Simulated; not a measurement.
# ScAl: tests of the settings, part 2 of 2

Aim, for ScAl: relax the cell with several choices of k mesh.

DFT PBE, scalar-relativistic, plane waves, PAW. Earlier steps stand in the parts before.

## Step 5: Relaxation, k mesh: 4×4×4

Contents of input.yaml:

```yaml
crystal:
  lattice:
    - [3.37034897, 0.0, 0.0]
    - [0.0, 3.37034897, 0.0]
    - [0.0, 0.0, 3.37034897]
  atoms:
    - { symbol: Sc, position: [0.5, 0.5, 0.5] }
    - { symbol: Al, position: [0.0, 0.0, 0.0] }
basis:
  ecutwfc: 420
kpoints:
  mp_grid: { grid: [4, 4, 4] }
hamiltonian:
  xc: pbe
scf:
  occupations: { method: gaussian, width: 0.1 }
output:
  forces: true
  stress: true
  eigenvalues: true
relax:
  adjacent_minimum: "off"
  f_tol: 0.01
  max_steps: 60
  cell: { stress_tol: 0.05 }
```

Launch:

```
$ dft run input.yaml --threads 1 --pin off --max-ram 2560MiB --backend cpu --events-out ev --progress --plain --runs-dir out
```

The log of the run:

```text
Warning: RAYON_NUM_THREADS=1 ignored (pool sized by the plan → 1); use --threads N
Engine: dft, x86_64-unknown-linux-gnu
Pseudopotentials: kind: paw
Pseudopotential: Sc, paw, valence charge 11, recommended cutoff 420 eV (normal), Sc.paw
Pseudopotential: Al, paw, valence charge 3, recommended cutoff 420 eV (normal), Al.paw
Functional definition: PBE
  parameter kappa = 0.804
  parameter beta = 0.06672455060314922
  exchange = pbe_x(kappa = kappa, mu = beta*pi^2/3)
  correlation = pbe_c(beta = beta)
Crystal: 2 atoms, lattice volume = 38.285 Å³
Basis set: ecut = 420 eV, 739 PW (Γ), exchange–correlation on 48×48×48 points (8 copies of the dense FFT grid, shifted against one another)
Bands: 11, of which v1, the nominal top of the filled ones, is band 7 counted from 1 (6 counted from 0)
Symmetry: 48 space group operations
Space group: Pm-3m (ITA 221), of the structure as read, at distance tolerance 3.4e-5 Å
k-points: 10 of 64
Non-local potential: Sc, projectors of the file, l = 0: 3, l = 1: 2, l = 2: 3, l = 3: 1
Non-local potential: Al, projectors of the file, l = 0: 2, l = 1: 2, l = 2: 1
PAW form: soft (Blöchl's): semilocal exchange-correlation on the pseudo side does not see the compensation charge
PAW one-centre angular grid: Sc, 590 points (default); XC on 64 Gauss nodes
PAW one-centre angular grid: Al, 110 points (default); XC on 64 Gauss nodes
Initial density: superposition of atomic densities (neutral atoms: chi_scale 0, normalization atom), corrected by the library's trained network
Initial wavefunctions: pseudopotential atomic-orbital guess
Functional: x = pbe(κ = 0.804, μ = 0.2195149727645171), c = pbe(β = 0.06672455060314922)
SCF iter   1: F=—  HF=-2674.242063 eV  |F-HF|=—  |Δ(HF+E_count)|=         —  Δρ=3.09e-3  dr2=3.53e-3  ethr=1.77e-3  ⟨swp⟩=5.0  Hψ=588  notcnv=0
preconditioner: auto → none  [insulator: Δε(μ)=0.379 eV  Ē_g=4.978 eV  σ=0.100 eV  W_gap=0.83  n_scr=6 (ndim 8)  ℏωp=14.7 eV  f_vac=0.000  D(μ)=0.66/eV (n_scr^D=0)  ε∞_Penn≈9.7]
SCF iter   2: F=—  HF=-2674.241515 eV  |F-HF|=—  |Δ(HF+E_count)|=   5.49e-4  Δρ=1.67e-3  dr2=7.99e-4  ethr=2.52e-5  ⟨swp⟩=2.0  Hψ=216  notcnv=0
SCF iter   3: F=—  HF=-2674.241407 eV  |F-HF|=—  |Δ(HF+E_count)|=   1.07e-4  Δρ=8.43e-4  dr2=1.51e-4  ethr=5.71e-6  ⟨swp⟩=2.7  Hψ=173  notcnv=0
SCF iter   4: F=—  HF=-2674.241428 eV  |F-HF|=—  |Δ(HF+E_count)|=   2.09e-5  Δρ=3.38e-4  dr2=2.49e-5  ethr=1.08e-6  ⟨swp⟩=1.1  Hψ=113  notcnv=0
SCF iter   5: F=—  HF=-2674.241454 eV  |F-HF|=—  |Δ(HF+E_count)|=   2.53e-5  Δρ=6.70e-5  dr2=1.02e-6  ethr=1.78e-7  ⟨swp⟩=1.6  Hψ=121  notcnv=0
SCF iter   6: F=-2674.241454 eV  HF=-2674.241454 eV  |F-HF|=1.58e-9  |Δ(HF+E_count)|=   1.47e-7  Δρ=6.90e-6  dr2=9.48e-9  ethr=7.14e-10  ⟨swp⟩=2.5  Hψ=362  notcnv=0
SCF 1 converged in 6 iterations: F = -2674.241454 eV  dr2 = 9.48e-9
relax step   1: F+E_penalty+E_count = -2674.24145366 eV  Δ(F+E_penalty+E_count) = +0.000e0 eV  max|allowed force component| = 5.407e-30 eV/Å  Δτ_max = 0.0000 Å  P = +1.004 GPa  Ω = 38.285 Å³  (6 SCF iters, dr2 threshold 1.00e-7 eV, accepted)
Crystal: 2 atoms, lattice volume = 39.123 Å³
Basis set: ecut = 420 eV, 751 PW (Γ), exchange–correlation on 48×48×48 points (8 copies of the dense FFT grid, shifted against one another)
Initial density: handed on by an earlier stage of this run
Initial wavefunctions: those handed on with the density
iter 1 solved again at ethr=4.38e-7 eV; its pass at ethr=3.10e-3 eV (dr2=6.14e-5 eV) is discarded
SCF iter   1: F=—  HF=-2674.241906 eV  |F-HF|=—  |Δ(HF+E_count)|=         —  Δρ=4.17e-4  dr2=7.07e-5  ethr=4.38e-7  ⟨swp⟩=2.0  Hψ=793  notcnv=0
preconditioner: auto → none  [insulator: Δε(μ)=0.339 eV  Ē_g=4.874 eV  σ=0.100 eV  W_gap=0.83  n_scr=6 (ndim 8)  ℏωp=14.5 eV  f_vac=0.000  D(μ)=0.66/eV (n_scr^D=0)  ε∞_Penn≈9.9]
SCF iter   2: F=—  HF=-2674.241885 eV  |F-HF|=—  |Δ(HF+E_count)|=   2.09e-5  Δρ=2.08e-4  dr2=1.72e-5  ethr=4.38e-7  ⟨swp⟩=1.8  Hψ=122  notcnv=0
SCF iter   3: F=—  HF=-2674.241878 eV  |F-HF|=—  |Δ(HF+E_count)|=   6.93e-6  Δρ=1.44e-4  dr2=1.26e-5  ethr=1.23e-7  ⟨swp⟩=3.0  Hψ=184  notcnv=0
SCF iter   4: F=-2674.241874 eV  HF=-2674.241874 eV  |F-HF|=4.65e-9  |Δ(HF+E_count)|=   3.84e-6  Δρ=7.33e-6  dr2=1.66e-8  ethr=1.43e-9  ⟨swp⟩=3.0  Hψ=443  notcnv=0
SCF 2 converged in 4 iterations: F = -2674.241874 eV  dr2 = 1.66e-8
relax step   2: F+E_penalty+E_count = -2674.24187397 eV  Δ(F+E_penalty+E_count) = -4.203e-4 eV  max|allowed force component| = 2.646e-30 eV/Å  Δτ_max = 0.0000 Å  P = -0.725 GPa  Ω = 39.123 Å³  energy of the carried Pulay correction = -2.356e-4 eV  (4 SCF iters, dr2 threshold 2.00e-7 eV, accepted)
Crystal: 2 atoms, lattice volume = 38.767 Å³
iter 1 solved again at ethr=7.46e-8 eV; its pass at ethr=3.10e-3 eV (dr2=1.04e-5 eV) is discarded
SCF iter   1: F=—  HF=-2674.242788 eV  |F-HF|=—  |Δ(HF+E_count)|=         —  Δρ=1.72e-4  dr2=1.21e-5  ethr=7.46e-8  ⟨swp⟩=2.0  Hψ=768  notcnv=0
preconditioner: auto → none  [insulator: Δε(μ)=0.360 eV  Ē_g=4.908 eV  σ=0.100 eV  W_gap=0.83  n_scr=6 (ndim 8)  ℏωp=14.6 eV  f_vac=0.000  D(μ)=0.66/eV (n_scr^D=0)  ε∞_Penn≈9.9]
SCF iter   2: F=—  HF=-2674.242800 eV  |F-HF|=—  |Δ(HF+E_count)|=   1.25e-5  Δρ=8.71e-5  dr2=3.03e-6  ethr=7.46e-8  ⟨swp⟩=1.9  Hψ=125  notcnv=0
SCF iter   3: F=—  HF=-2674.242799 eV  |F-HF|=—  |Δ(HF+E_count)|=   1.20e-6  Δρ=6.52e-5  dr2=2.55e-6  ethr=2.16e-8  ⟨swp⟩=2.9  Hψ=177  notcnv=0
SCF iter   4: F=-2674.242798 eV  HF=-2674.242798 eV  |F-HF|=4.11e-10  |Δ(HF+E_count)|=   7.87e-7  Δρ=3.05e-6  dr2=3.19e-9  ethr=1.43e-9  ⟨swp⟩=2.4  Hψ=388  notcnv=0
SCF 3 converged in 4 iterations: F = -2674.242798 eV  dr2 = 3.19e-9
relax step   3: F+E_penalty+E_count = -2674.24279805 eV  Δ(F+E_penalty+E_count) = -9.241e-4 eV  max|allowed force component| = 4.117e-30 eV/Å  Δτ_max = 0.0000 Å  P = -0.012 GPa  Ω = 38.767 Å³  energy of the carried Pulay correction = -1.362e-4 eV  (4 SCF iters, dr2 threshold 2.00e-7 eV, accepted)
Initial wavefunctions: pseudopotential atomic-orbital guess (no wavefunctions were taken with the density)
iter 1 solved again at ethr=3.89e-9 eV; its pass at ethr=3.10e-3 eV (dr2=5.45e-7 eV) is discarded
SCF iter   1: F=—  HF=-2674.242926 eV  |F-HF|=—  |Δ(HF+E_count)|=         —  Δρ=1.64e-5  dr2=1.81e-8  ethr=3.89e-9  ⟨swp⟩=3.0  Hψ=926  notcnv=0
preconditioner: auto → none  [insulator: Δε(μ)=0.361 eV  Ē_g=4.908 eV  σ=0.100 eV  W_gap=0.83  n_scr=6 (ndim 8)  ℏωp=14.6 eV  f_vac=0.000  D(μ)=0.66/eV (n_scr^D=0)  ε∞_Penn≈9.9]
SCF iter   2: F=—  HF=-2674.242945 eV  |F-HF|=—  |Δ(HF+E_count)|=   1.94e-5  Δρ=8.10e-6  dr2=4.98e-9  ethr=1.29e-10  ⟨swp⟩=3.0  Hψ=181  notcnv=0
SCF iter   3: F=—  HF=-2674.242945 eV  |F-HF|=—  |Δ(HF+E_count)|=   1.38e-8  Δρ=2.62e-6  dr2=3.59e-9  ethr=3.56e-11  ⟨swp⟩=2.1  Hψ=144  notcnv=0
SCF iter   4: F=—  HF=-2674.242945 eV  |F-HF|=—  |Δ(HF+E_count)|=  8.14e-10  Δρ=5.11e-7  dr2=2.73e-11  ethr=2.57e-11  ⟨swp⟩=2.7  Hψ=171  notcnv=0
SCF iter   5: F=-2674.242945 eV  HF=-2674.242945 eV  |F-HF|=4.55e-12  |Δ(HF+E_count)|=  4.91e-11  Δρ=1.24e-7  dr2=1.34e-12  ethr=1.00e-12  ⟨swp⟩=4.0  Hψ=363  notcnv=0
SCF 4 converged in 5 iterations: F = -2674.242945 eV  dr2 = 1.34e-12
relax step   4: F+E_penalty+E_count = -2674.24294528 eV  Δ(F+E_penalty+E_count) = -1.472e-4 eV  max|allowed force component| = 5.251e-30 eV/Å  Δτ_max = 0.0000 Å  P = -0.007 GPa  Ω = 38.767 Å³  stress off target by 7.28e-3 GPa  SCF on the basis re-selected at this cell (its energy is not comparable with the rows above)  (5 SCF iters)
basis re-selected at this cell: Δ(F+E_penalty+E_count) = -1.472e-4 eV, ΔP = +0.005 GPa vs the last step (what re-selecting the basis moved, of the pressure what is left beyond the Pulay correction that the steps carried, after the strain that the cell walked since its last selection, with what the two solves' SCF thresholds leave and, on support functions, any second-order correction that the steps lacked; it is no measure of the basis error at this ecutwfc). This SCF's stress stands 7.28e-3 GPa from its target on what of the cell is left free (relax.cell.stress_tol is 5.00e-2 GPa) and its largest allowed force component is 5.25e-30 eV/Å (relax.f_tol is 1.00e-2 eV/Å): within both
SCF converged after 5 iterations
Free energy (F): -2674.242945 eV
Harris-Foulkes:  -2674.242945 eV  (|F-HF|=4.55e-12)
Internal energy: -2674.239630 eV  (E = F + TS)
E sigma→0 (E₀):  -2674.241288 eV
Entropy (-TS):   -0.003315 eV (-1.657 meV/atom)
Fermi energy:    9.268420 eV
--- Per-component energies (eV) ---
  E_band       = -154.238499
  E_kinetic    = 284.330101
  E_local      = -921.133406  (includes V_loc(G=0)·N_el)
  E_nonlocal   = 93.476590
  E_hartree    = 333.868780
  E_xc         = -144.428321
  E_vxc        = -158.596879  (∫ρ·V_xc dr)
  E_paw        = -1423.099388  (= ΣΔE_a)
  E_vpaw       = -120.052469  (= ΣTr[D̂ρ^β])
  E_aug_tail   = 0.000008  (compensation charges beyond the density's cutoff)
  E_ewald      = -897.253993
  E_smearing   = -0.003315  (= −TS)
  E_closure    = -0.000000  (closes the sum)
  Σ components = -2674.242945   (vs F -2674.242945, Δ=0.00e0)
--- Forces (eV/Å), atoms counted from 1 ---
  atom   1  Sc    -0.00000000     0.00000000     0.00000000
  atom   2  Al    -0.00000000     0.00000000    -0.00000000
  max |Σ_I F_I| component: 1.05e-29 eV/Å
--- Stress (GPa, compression-positive) ---
       -0.007281      -0.000000       0.000000
       -0.000000      -0.007281       0.000000
        0.000000       0.000000      -0.007281
  P = ⅓ Tr σ = -0.0073 GPa (-0.073 kbar)
--- Band table (eV; the first three rows and the last of 10) ---
  k-point 0: bands = ["-40.1090", "-18.6863", "-18.6863", "-18.6863", "1.0904", "8.8010", "8.8010", "12.0754", "12.0754", "12.0754", "13.1787"]
  k-point 1: bands = ["-40.1022", "-18.7712", "-18.6788", "-18.6788", "1.9476", "7.5783", "9.2000", "10.8382", "10.8382", "12.1829", "12.3847"]
  k-point 2: bands = ["-40.0953", "-18.8548", "-18.6712", "-18.6712", "3.8331", "4.9691", "9.7076", "10.2162", "10.2162", "12.2952", "13.1447"]
  k-point 9: bands = ["-40.0691", "-18.8086", "-18.8086", "-18.8086", "6.9658", "6.9658", "6.9658", "9.0054", "12.3388", "12.3388", "12.3388"]
--- Relaxed structure (3 steps of the walk, 3 accepted, 1 SCFs on fresh bases) ---
  F+E_penalty+E_count = -2674.24294528 eV   max|allowed force component| = 5.251e-30 eV/Å   (the final SCF, on the basis selected at the relaxed cell)
  cell:  # Å, volume = 38.7674 Å³
    - [3.384454871702189, -1.925929944387236e-34, 9.62964972193618e-35]
    - [3.209883240645393e-34, 3.384454871702189, -3.209883240645393e-35]
    - [9.62964972193618e-35, 0.0, 3.384454871702189]
  atoms:
    - { symbol: Sc, position: [0.5, 0.5, 0.5] }
    - { symbol: Al, position: [7.976257764310777e-35, 8.928646751117749e-37, -3.5714587004395196e-36] }
```

Wall time 3.3 s (1 thread of Intel Xeon at 2.70GHz, shared host); peak memory 0.31 GiB.

Step by step:

```csv
step,energy from step 1 (eV/cell),largest force component (eV/Å),pressure (GPa),volume (Å³)
1,0.0000,0.0000,1.00,38.28
2,-0.0004,0.0000,-0.72,39.12
3,-0.0013,0.0000,-0.01,38.77
4,-0.0015,0.0000,-0.01,38.77
```

Step 1 is the start. Step 4 repeats the geometry before it on a plane-wave basis chosen anew for that cell, so its energy need not be comparable with the rows above.

|  | before | after | change |
| --- | --- | --- | --- |
| a (Å) | 3.370 | 3.384 | +0.4 % |
| b (Å) | 3.370 | 3.384 | +0.4 % |
| c (Å) | 3.370 | 3.384 | +0.4 % |
| volume (Å³/atom) | 19.14 | 19.38 | +1.3 % |
| shortest distance (Å) | 2.919 | 2.931 | +0.4 % |
| space group (0.01 Å) | Pm-3m | Pm-3m | same |

The run keeps the 48 symmetry operations of the start, so it could not have lowered the symmetry.

Read-out: -1337.1206 eV/atom at zero smearing, volume 19.38 Å³/atom and no gap on the mesh.

## Step 6: Relaxing with k mesh 6×6×6

Changes to input.yaml since step 5:

```diff
@@ -11,3 +11,3 @@
 kpoints:
-  mp_grid: { grid: [4, 4, 4] }
+  mp_grid: { grid: [6, 6, 6] }
 hamiltonian:
```

Launch:

```
$ dft run input.yaml --threads 1 --pin off --max-ram 2560MiB --backend cpu --events-out ev --progress --plain --runs-dir out
```

The log of the run, shortened:

```text
Warning: RAYON_NUM_THREADS=1 ignored (pool sized by the plan → 1); use --threads N
[...]
[... 4 set-up lines as earlier in the session ...]
[...]
Crystal: 2 atoms, lattice volume = 38.285 Å³
Basis set: ecut = 420 eV, 739 PW (Γ), exchange–correlation on 48×48×48 points (8 copies of the dense FFT grid, shifted against one another)
Bands: 11, of which v1, the nominal top of the filled ones, is band 7 counted from 1 (6 counted from 0)
[... 2 set-up lines as earlier in the session ...]
k-points: 20 of 216
[...]
SCF iter   1: F=—  HF=-2674.209067 eV  |F-HF|=—  |Δ(HF+E_count)|=         —  Δρ=2.01e-3  dr2=3.15e-3  ethr=1.77e-3  ⟨swp⟩=5.0  Hψ=1165  notcnv=0
[...]
  atom   2  Al    -0.00000000     0.00000000    -0.00000000
[...]
--- Stress (GPa, compression-positive) ---
       -0.003004       0.000000       0.000000
        0.000000      -0.003004       0.000000
        0.000000       0.000000      -0.003004
  P = ⅓ Tr σ = -0.0030 GPa (-0.030 kbar)
--- Band table (eV; the first three rows and the last of 20) ---
  k-point 0: bands = ["-39.9365", "-18.5188", "-18.5188", "-18.5188", "1.1046", "8.8866", "8.8866", "12.2230", "12.2230", "12.2230", "13.2237"]
[...]
--- Relaxed structure (3 steps of the walk, 3 accepted, 1 SCFs on fresh bases) ---
  F+E_penalty+E_count = -2674.20842269 eV   max|allowed force component| = 2.030e-30 eV/Å   (the final SCF, on the basis selected at the relaxed cell)
  cell:  # Å, volume = 38.5972 Å³
    - [3.379494751957764, 3.3703774026776623e-34, -6.419766481290786e-35]
    - [1.604941620322695e-35, 3.379494751957764, 0.0]
    - [9.62964972193618e-35, 0.0, 3.379494751957764]
  atoms:
    - { symbol: Sc, position: [0.5, 0.5, 0.5] }
    - { symbol: Al, position: [-1.1904862334794789e-36, -2.976215583698697e-37, 6.496445531299172e-48] }
```

Wall time 4.3 s (1 thread of Intel Xeon at 2.70GHz, shared host); peak memory 0.32 GiB.

Relaxation path:

```csv
step,E - E(step 1) (eV/cell),largest force component (eV/Å),pressure (GPa),volume (Å³)
1,0.0000,0.0000,0.64,38.28
2,-0.0002,0.0000,-0.44,38.82
3,-0.0005,0.0000,-0.01,38.60
4,-0.0006,0.0000,0.00,38.60
```

Step 1 is the start. Step 4 repeats the geometry before it on a plane-wave basis chosen anew for that cell, so its energy need not be comparable with the rows above.

|  | before | after | change |
| --- | --- | --- | --- |
| a (Å) | 3.370 | 3.379 | +0.3 % |
| b (Å) | 3.370 | 3.379 | +0.3 % |
| c (Å) | 3.370 | 3.379 | +0.3 % |
| volume (Å³/atom) | 19.14 | 19.30 | +0.8 % |
| shortest distance (Å) | 2.919 | 2.927 | +0.3 % |
| space group (0.01 Å) | Pm-3m | Pm-3m | same |

The run keeps the 48 symmetry operations of the start, so it could not have lowered the symmetry.

Result: -1337.1026 eV/atom at zero smearing, volume 19.30 Å³/atom and no gap on the mesh.

## Step 7: Relaxing with k mesh 8×8×8

Changes to input.yaml since step 6:

```diff
@@ -11,3 +11,3 @@
 kpoints:
-  mp_grid: { grid: [6, 6, 6] }
+  mp_grid: { grid: [8, 8, 8] }
 hamiltonian:
```

Launch:

```
$ dft run input.yaml --threads 1 --pin off --max-ram 2560MiB --backend cpu --events-out ev --progress --plain --runs-dir out
```

The log of the run, shortened:

```text
Warning: RAYON_NUM_THREADS=1 ignored (pool sized by the plan → 1); use --threads N
[...]
[... 4 set-up lines as earlier in the session ...]
[...]
Crystal: 2 atoms, lattice volume = 38.285 Å³
Basis set: ecut = 420 eV, 739 PW (Γ), exchange–correlation on 48×48×48 points (8 copies of the dense FFT grid, shifted against one another)
Bands: 11, of which v1, the nominal top of the filled ones, is band 7 counted from 1 (6 counted from 0)
[... 2 set-up lines as earlier in the session ...]
k-points: 35 of 512
[...]
SCF iter   1: F=—  HF=-2674.210218 eV  |F-HF|=—  |Δ(HF+E_count)|=         —  Δρ=2.20e-3  dr2=3.68e-3  ethr=1.77e-3  ⟨swp⟩=5.0  Hψ=2038  notcnv=0
[...]
  atom   2  Al     0.00000000    -0.00000000    -0.00000000
[...]
--- Stress (GPa, compression-positive) ---
       -0.001978       0.000000      -0.000000
        0.000000      -0.001978       0.000000
       -0.000000       0.000000      -0.001978
  P = ⅓ Tr σ = -0.0020 GPa (-0.020 kbar)
--- Band table (eV; the first three rows and the last of 35) ---
  k-point 0: bands = ["-39.9222", "-18.5045", "-18.5045", "-18.5045", "1.1087", "8.8953", "8.8953", "12.2374", "12.2374", "12.2374", "13.2336"]
[...]
--- Relaxed structure (3 steps of the walk, 3 accepted, 1 SCFs on fresh bases) ---
  F+E_penalty+E_count = -2674.20929977 eV   max|allowed force component| = 2.075e-30 eV/Å   (the final SCF, on the basis selected at the relaxed cell)
  cell:  # Å, volume = 38.5679 Å³
    - [3.3786416353791866, 2.246918268451775e-34, -4.81482486096809e-35]
    - [2.8888949165808538e-34, 3.3786416353791866, 0.0]
    - [-4.81482486096809e-35, 0.0, 3.3786416353791866]
  atoms:
    - { symbol: Sc, position: [0.5, 0.5, 0.5] }
    - { symbol: Al, position: [3.80955594712567e-35, 3.497053310848134e-36, 3.5714587004254435e-36] }
```

Wall time 4.7 s (1 thread of Intel Xeon at 2.70GHz, shared host); peak memory 0.33 GiB.

The steps of the relaxation:

```
step  energy from step 1 (eV/cell)  largest force component (eV/Å)  pressure (GPa)  volume (Å³)
   1                        0.0000                          0.0000            0.57        38.28
   2                       -0.0001                          0.0000           -0.39        38.76
   3                       -0.0004                          0.0000            0.00        38.57
   4                       -0.0005                          0.0000            0.00        38.57
```

Step 1 is the start. Step 4 repeats the geometry before it on a plane-wave basis chosen anew for that cell, so its energy need not be comparable with the rows above.

|  | before | after | change |
| --- | --- | --- | --- |
| a (Å) | 3.370 | 3.379 | +0.2 % |
| b (Å) | 3.370 | 3.379 | +0.2 % |
| c (Å) | 3.370 | 3.379 | +0.2 % |
| volume (Å³/atom) | 19.14 | 19.28 | +0.7 % |
| shortest distance (Å) | 2.919 | 2.926 | +0.2 % |
| space group (0.01 Å) | Pm-3m | Pm-3m | same |

The run keeps the 48 symmetry operations of the start, so it could not have lowered the symmetry.

This run gives -1337.1030 eV/atom at zero smearing, volume 19.28 Å³/atom and no gap on the mesh.

## Step 8: Summary: the k mesh of a full relaxation

Each run relaxed cell and atoms to zero pressure from the same start. Lengths are those of the conventional cell, space group Pm-3m.

| k mesh | a (Å) | volume (Å³/atom) | volume against 12×12×12 | gap on the mesh (eV) | CPU time |
| --- | --- | --- | --- | --- | --- |
| 1×1×1 | 2.971 | 13.12 | -32.0 % | 6.06 | 2.3 s |
| 2×2×2 | 3.388 | 19.45 | +0.8 % | metal | 2.6 s |
| 4×4×4 | 3.384 | 19.38 | +0.5 % | metal | 3.2 s |
| 6×6×6 | 3.379 | 19.30 | +0.0 % | metal | 4.2 s |
| 8×8×8 | 3.379 | 19.28 | -0.0 % | metal | 4.6 s |
| 12×12×12 | 3.379 | 19.29 | +0.0 % | metal | 8.2 s |

Times: CPU seconds on a shared machine, a rough guide.

## Step 9: Results

This closing draws on all 2 parts.

| quantity | value |
| --- | --- |
| relaxed volume by k mesh (Å³/atom) | 1×1×1: 13.12; 2×2×2: 19.45; 4×4×4: 19.38; 6×6×6: 19.30; 8×8×8: 19.28; 12×12×12: 19.29 |

**Reading.** From 4×4×4 on the volume holds to 0.5 %, at 0.39 of the time of the best run.
